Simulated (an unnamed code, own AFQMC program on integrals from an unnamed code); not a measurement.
# The gallium atom (doublet): quantum Monte Carlo beside coupled cluster, def2-SVP, part 2 of 2

unnamed code, Gaussian basis, and an in-house AFQMC program on its integrals; all values are calculated; def2-SVP, frozen cores. Earlier steps stand in the parts before.

## Step 11: Full CI (quartet)

in.yaml reads:

```yaml
crystal:
  periodic: [false, false, false]
  atoms:
    - {symbol: Ga, position_ang: [0.000000, 0.000000, 0.000000]}
basis:
  gaussian: {orbitals: def2-SVP}
magnetization: {spin_polarized: false, initial_magnetization: 3}
correlation: {method: fci, electrons: outside_noble_gas}
```

Started as:

```
dft run in.yaml --threads 1 --pin off --events-out ev --progress --plain --max-ram 24576MiB --backend cuda --devices 0, --max-vram 18GiB
```

Log, cut to the lines that bear on the results:

```text
Functional definition: HF
  name "HF"
  cite "Fock, Z. Phys. 61, 126 (1930) doi:10.1007/BF01340294"
  parent pbe
[...]
300 factors; integrals over basis functions are off by at most 3.8e-8 eV
[...]
mean field -52323.69909583 eV, -1922.8604754947 hartree, gradient 2.7e-6 eV, S^2 3.750000; 3 other end points of the search recorded, 0 dependent functions left out
[...]
14 core orbitals not correlated: weight in the atoms' cores, before any rotation towards them, 1.000 or more for the frozen orbitals, at most 0.000 for the correlated occupied ones
reference -52323.69909583 eV, -1922.8604754947 hartree; 3, 0 occupied and 15, 18 virtual orbitals, 300 factors
state -52323.96515689 eV, -1922.8702530582 hartree
Total energy: -52323.96515689 eV, -1922.8702530582 hartree
```

Run time: 3.6 s. Hardware: 1 × NVIDIA H100 80GB HBM3 with 1 thread of AMD EPYC 7R13 (Zen 3), shared host; peak host memory 1.5 GiB.

From the report: 104 determinants, symmetry B2g.

## Step 12: Phaseless AFQMC, CISD trial on UHF

It reads the integrals that the CCSD(T) run on this determinant wrote.

Started as:

```
afqmc ham --method phaseless --trial cisd --walkers 4000 --populations 20 --least-time 60 --time-step 0.005 --steps-per-block 50 --equilibration-blocks 28 --max-blocks 4000 --target-error 7e-05 --factor-cut 1e-05 --start spin_pure --seed 88 --release-times 0.24,0.5,1,1.5 --release-step 0.02 --release-every 3 --taylor-order 6
```

Log:

```text
orbitals 18  electrons 2 1  factors 113 of 221
reference energy -1922.97413503 Eh
CCSD correlation -0.04339676 Eh in 9 cycles, weight of the determinant in the CISD state 0.9466
energy of the start -1923.017516 Eh
 block  time / (1/Eh)  mean weight  energy / Eh
     1     0.250  1.0001  -1923.017551
     2     0.500  0.9999  -1923.017615
     3     0.750  1.0000  -1923.017691
     4     1.000  1.0000  -1923.017758
     5     1.250  1.0000  -1923.017831
     6     1.500  0.9999  -1923.017883
     7     1.750  1.0000  -1923.017958
     8     2.000  1.0000  -1923.018007
     9     2.250  1.0000  -1923.018051
    10     2.500  1.0000  -1923.018087
    11     2.750  0.9999  -1923.018139
    12     3.000  1.0000  -1923.018176
    13     3.250  1.0001  -1923.018156
    14     3.500  1.0000  -1923.018194
    15     3.750  0.9999  -1923.018255
    16     4.000  1.0001  -1923.018296
    17     4.250  1.0001  -1923.018288
    18     4.500  1.0001  -1923.018246
    19     4.750  0.9999  -1923.018329
    20     5.000  0.9998  -1923.018353
    21     5.250  0.9999  -1923.018383
    22     5.500  1.0000  -1923.018302
    23     5.750  1.0001  -1923.018372
    24     6.000  1.0000  -1923.018469
    25     6.250  0.9999  -1923.018403
    26     6.500  1.0000  -1923.018353
    27     6.750  1.0000  -1923.018288
    28     7.000  1.0001  -1923.018241
    29     7.250  0.9999  -1923.018207
    30     7.500  1.0000  -1923.018229
    31     7.750  1.0000  -1923.018167
    32     8.000  1.0000  -1923.018202
    33     8.250  1.0000  -1923.018218
    34     8.500  1.0000  -1923.018235
    35     8.750  1.0000  -1923.018284
    36     9.000  0.9999  -1923.018232
    37     9.250  1.0000  -1923.018245
    38     9.500  1.0000  -1923.018269
    39     9.750  1.0000  -1923.018235
    40    10.000  1.0000  -1923.018239
    41    10.250  1.0000  -1923.018285
    42    10.500  1.0000  -1923.018263
    43    10.750  0.9997  -1923.018268
    44    11.000  1.0001  -1923.018215
    45    11.250  1.0001  -1923.018177
    46    11.500  1.0000  -1923.018199
    47    11.750  1.0000  -1923.018232
    48    12.000  1.0000  -1923.018263
    49    12.250  1.0000  -1923.018250
    50    12.500  1.0000  -1923.018202
    51    12.750  1.0001  -1923.018205
    52    13.000  1.0000  -1923.018213
    53    13.250  1.0000  -1923.018236
    54    13.500  1.0001  -1923.018237
    55    13.750  1.0000  -1923.018251
    56    14.000  0.9998  -1923.018302
    57    14.250  1.0000  -1923.018366
    58    14.500  1.0000  -1923.018291
    59    14.750  0.9999  -1923.018419
    60    15.000  1.0001  -1923.018270
    61    15.250  1.0001  -1923.018264
    62    15.500  1.0000  -1923.018302
    63    15.750  0.9999  -1923.018270
    64    16.000  1.0000  -1923.018219
    65    16.250  0.9999  -1923.018320
    66    16.500  1.0000  -1923.018311
    67    16.750  1.0001  -1923.018319
    68    17.000  0.9998  -1923.018274
    69    17.250  1.0001  -1923.018198
    70    17.500  1.0001  -1923.018163
    71    17.750  1.0000  -1923.018069
    72    18.000  1.0000  -1923.018178
    73    18.250  1.0001  -1923.018200
    74    18.500  1.0000  -1923.018232
    75    18.750  0.9999  -1923.018204
    76    19.000  0.9999  -1923.018228
    77    19.250  1.0000  -1923.018181
    78    19.500  1.0000  -1923.018165
error from the spread of 20 populations
released: time / (1/Eh)  energy / Eh  error  mean overlap
  0.24  -1923.018269  0.000021  1.0002
  0.50  -1923.018271  0.000016  0.9996
  1.00  -1923.018285  0.000013  0.9999
  1.50  -1923.018296  0.000012  1.0014
energy -1923.018240 +/- 0.000018 Eh
```

Energy -52327.9921 ± 0.0005 eV. Caveats: constraint bias not in the error.

## Step 13: Phaseless AFQMC, single-determinant trial on UHF

It reads the integrals that the CCSD(T) run on this determinant wrote.

Started as:

```
afqmc ham --method phaseless --trial hf --walkers 4000 --populations 20 --least-time 40 --time-step 0.005 --steps-per-block 20 --equilibration-blocks 112 --max-blocks 4000 --target-error 0.00033 --factor-cut 1e-05 --start spin_pure --seed 4659 --taylor-order 6
```

Log:

```text
orbitals 18  electrons 2 1  factors 113 of 221
reference energy -1922.97413503 Eh
CCSD correlation -0.04339676 Eh in 9 cycles, weight of the determinant in the CISD state 0.9466
energy of the start -1922.974206 Eh
 block  time / (1/Eh)  mean weight  energy / Eh
     1     0.100  1.0001  -1922.978155
     2     0.200  1.0001  -1922.981714
     3     0.300  1.0001  -1922.984781
     4     0.400  1.0002  -1922.987615
     5     0.500  1.0000  -1922.989969
     6     0.600  1.0001  -1922.992297
     7     0.700  1.0002  -1922.994530
     8     0.800  1.0001  -1922.996506
     9     0.900  1.0001  -1922.998026
    10     1.000  1.0000  -1922.999547
    15     1.500  1.0001  -1923.005892
    22     2.200  1.0000  -1923.010850
    29     2.900  1.0002  -1923.013958
    36     3.600  1.0001  -1923.016509
    43     4.300  1.0000  -1923.020646
    50     5.000  1.0001  -1923.017501
    57     5.700  0.9999  -1923.016546
    64     6.400  0.9999  -1923.015910
    71     7.100  0.9998  -1923.016034
    78     7.800  1.0001  -1923.017211
    85     8.500  1.0000  -1923.017231
    92     9.200  0.9999  -1923.018135
    99     9.900  1.0000  -1923.017792
   106    10.600  1.0000  -1923.018506
   113    11.300  1.0000  -1923.016909
   120    12.000  1.0001  -1923.015797
   127    12.700  1.0000  -1923.015709
   134    13.400  1.0000  -1923.016959
   141    14.100  1.0001  -1923.016985
   148    14.800  0.9999  -1923.019653
   155    15.500  1.0001  -1923.017489
   162    16.200  1.0000  -1923.017591
   169    16.900  1.0000  -1923.018872
   176    17.600  1.0000  -1923.017219
   183    18.300  1.0002  -1923.017207
   190    19.000  1.0000  -1923.016972
   197    19.700  0.9999  -1923.017744
   204    20.400  1.0001  -1923.016855
   211    21.100  1.0002  -1923.017100
   218    21.800  0.9998  -1923.017086
   225    22.500  0.9999  -1923.015660
   232    23.200  1.0001  -1923.015579
   239    23.900  0.9998  -1923.015865
   246    24.600  0.9999  -1923.015475
   253    25.300  0.9996  -1923.015351
   260    26.000  1.0000  -1923.014699
   267    26.700  0.9998  -1923.016066
   274    27.400  1.0001  -1923.015487
   281    28.100  0.9999  -1923.015573
error from the spread of 20 populations
energy -1923.016454 +/- 0.000318 Eh
```

Energy -52327.9435 ± 0.0087 eV. Caveats: constraint bias not in the error.

## Step 14: Free-projection AFQMC, CISD trial on UHF

It reads the integrals that the CCSD(T) run on this determinant wrote.

Started as:

```
afqmc ham --method free --trial cisd --walkers 4000 --time-step 0.03 --max-blocks 4000 --target-error 0.00013 --factor-cut 1e-05 --seed 396 --times 0,0.3,0.6,1.2,1.8,2.4,3.6,4.8,6 --taylor-order 8
```

Log:

```text
orbitals 18  electrons 2 1  factors 113 of 221
reference energy -1922.97413503 Eh
CCSD correlation -0.04339676 Eh in 9 cycles, weight of the determinant in the CISD state 0.9466
repeat  energy at the last time / Eh  error
    10  -1923.018297  0.000009
    20  -1923.018306  0.000007
    30  -1923.018302  0.000006
time / (1/Eh)  energy / Eh  error  mean overlap
  0.00  -1923.017531  0.000000  1.0564
  0.30  -1923.017823  0.000001  1.0564
  0.60  -1923.017997  0.000002  1.0558
  1.20  -1923.018170  0.000003  1.0558
  1.80  -1923.018239  0.000003  1.0564
  2.40  -1923.018274  0.000004  1.0556
  3.60  -1923.018297  0.000003  1.0559
  4.80  -1923.018295  0.000004  1.0571
  6.00  -1923.018302  0.000005  1.0582
energy -1923.018302 +/- 0.000005 Eh
```

Energy -52327.9938 ± 0.0001 eV. Caveats: remainder of the start not in the error.

## Step 15: All levels side by side

The full CI on restricted orbitals is not used as the yardstick for these unrestricted rows.

On the UHF determinant, counted from CCSD(T) (a yardstick, not exact):

```csv
level,energy (eV),from CCSD(T) (meV),statistical error (meV)
HF,-52326.7919,+1195.5,
MP2,-52327.5913,+396.1,
CCSD,-52327.9728,+14.6,
CCSD(T),-52327.9874,0.0,
"Phaseless AFQMC, CISD trial, step 0.005, 4000 walkers",-52327.9921,-4.6,0.5
"Phaseless AFQMC, single-determinant trial, step 0.005, 4000 walkers",-52327.9435,+44.0,8.7
"Free-projection AFQMC, CISD trial, step 0.03, 4000 walkers",-52327.9938,-6.3,0.1
```

The functionals' totals stand on their own zeros and serve differences with other points: PBE -52361.997 eV; r2SCAN -52369.594 eV; PBE0 -52363.021 eV; B3LYP -52371.401 eV; wB97M-V -52367.209 eV; B2PLYP -52358.668 eV.

## Step 16: Summary of results

This closing draws on all 2 parts.

```
                                                     quantity            value
              Phaseless AFQMC, CISD trial on UHF from CCSD(T)   -4.6 ± 0.5 meV
Phaseless AFQMC, single-determinant trial on UHF from CCSD(T)  +44.0 ± 8.7 meV
        Free-projection AFQMC, CISD trial on UHF from CCSD(T)   -6.3 ± 0.1 meV
```

**Reading.** On UHF the phaseless walk with the CISD trial lies -4.6 meV from CCSD(T), 10 times its error bar. A single-determinant trial moves the result by +48.6 meV. Free projection has no constraint; at the last time it gives -6.3 ± 0.1 meV, and from a start that isn't spin pure other spins can mix in. Error bars are statistical and leave out the constraint, the time step and what remains of the start.
